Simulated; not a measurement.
Geometry optimisation, DFT PBEsol, scalar-relativistic, plane waves, PAW.

Input file:

```yaml
crystal:
  lattice:
    - [7.808903, 0.0, 0.0]
    - [0.0, 6.450783, 0.0]
    - [0.0, 0.0, 17.508472]
  atoms:
    - { symbol: Si, position: [0.5, 0.874607, 0.1214908] }
    - { symbol: Si, position: [0.25, 0.374607, 0.0571152] }
    - { symbol: Ge, position: [0.5, 0.500392, 0.1214908] }
    - { symbol: Ge, position: [0.25, 0.000392, 0.0571152] }
    - { symbol: Si, position: [0.25, 0.874607, 0.3146175] }
    - { symbol: Si, position: [0.0, 0.374607, 0.2502419] }
    - { symbol: Ge, position: [0.25, 0.500392, 0.3146175] }
    - { symbol: Ge, position: [0.0, 0.000392, 0.2502419] }
    - { symbol: Si, position: [1.0, 0.874607, 0.1214908] }
    - { symbol: Si, position: [0.75, 0.374607, 0.0571152] }
    - { symbol: Ge, position: [1.0, 0.500392, 0.1214908] }
    - { symbol: Ge, position: [0.75, 0.000392, 0.0571152] }
    - { symbol: Si, position: [0.75, 0.874607, 0.3146175] }
    - { symbol: Si, position: [0.5, 0.374607, 0.2502419] }
    - { symbol: Ge, position: [0.75, 0.500392, 0.3146175] }
    - { symbol: Ge, position: [0.5, 0.000392, 0.2502419] }
    - { symbol: Br, position: [0.4057023, 0.2896093, 0.4082865] }
basis:
  ecutwfc: 420.0
kpoints:
  mp_grid: { grid: [3, 3, 1] }
hamiltonian:
  xc: pbesol
  pseudopotentials: { kind: paw, paw: { folder: soft_1 } }
scf:
  occupations: { method: gaussian, width: 0.05 }
  lower_state_search: "off"
relax:
  f_tol: 0.03
  max_steps: 60
  adjacent_minimum: "off"
  constraints: [{ sites: [1, 3, 9, 11] }]
output:
  write_density: true
  write_potential: true
  elf: true
  volumetric_format: npy
```

Command:

```bash
$ dft run input.yaml --threads 4 --pin off --max-ram 10240MiB --backend cpu --events-out ev --progress --plain --runs-dir out
```

Question: Where does it end, and by what steps?

Answer: It converged. Limits of this set-up: coarse k mesh, thin slab, slab without dipole correction, odd electron count without spin, PAW files made for another functional. After 11 steps the energy has fallen by 1.044 eV; Br17 moved furthest, 1.30 Å.

```csv
step,energy less start (eV),largest force component (eV/Å),accepted
0,0.0000,0.868,yes
1,-0.3725,0.584,yes
2,-0.6354,0.476,yes
3,-0.7859,0.340,yes
4,-0.8832,0.247,yes
5,-0.9761,0.190,yes
6,-1.0168,0.146,yes
7,-1.0324,0.153,yes
8,-1.0401,0.082,yes
9,-1.0428,0.035,yes
10,-1.0408,0.098,no
11,-1.0438,0.021,yes
```

```xyz
17
Lattice="7.8089 0.0000 0.0000 0.0000 6.4508 0.0000 0.0000 0.0000 17.5085" Properties=species:S:1:pos:R:3
Si 3.903 5.694 2.069
Si 1.952 2.417 1.000
Ge 3.910 3.303 1.957
Ge 1.952 0.003 1.000
Si 1.972 5.754 5.754
Si -0.007 2.459 4.231
Ge 1.968 3.375 5.265
Ge 0.184 0.081 4.358
Si 7.809 5.693 2.073
Si 5.857 2.417 1.000
Ge 7.805 3.301 1.958
Ge 5.857 0.003 1.000
Si 5.878 5.489 4.664
Si 3.941 2.457 4.229
Ge 5.871 3.287 5.369
Ge 3.761 0.078 4.354
Br 1.964 2.301 7.391
```

Whether the end is a true minimum wasn't checked by a vibrational analysis.

Time of the run: 2.3 min on 4 threads of Arm Neoverse V1, with other jobs on the host, peak memory 2 GiB.
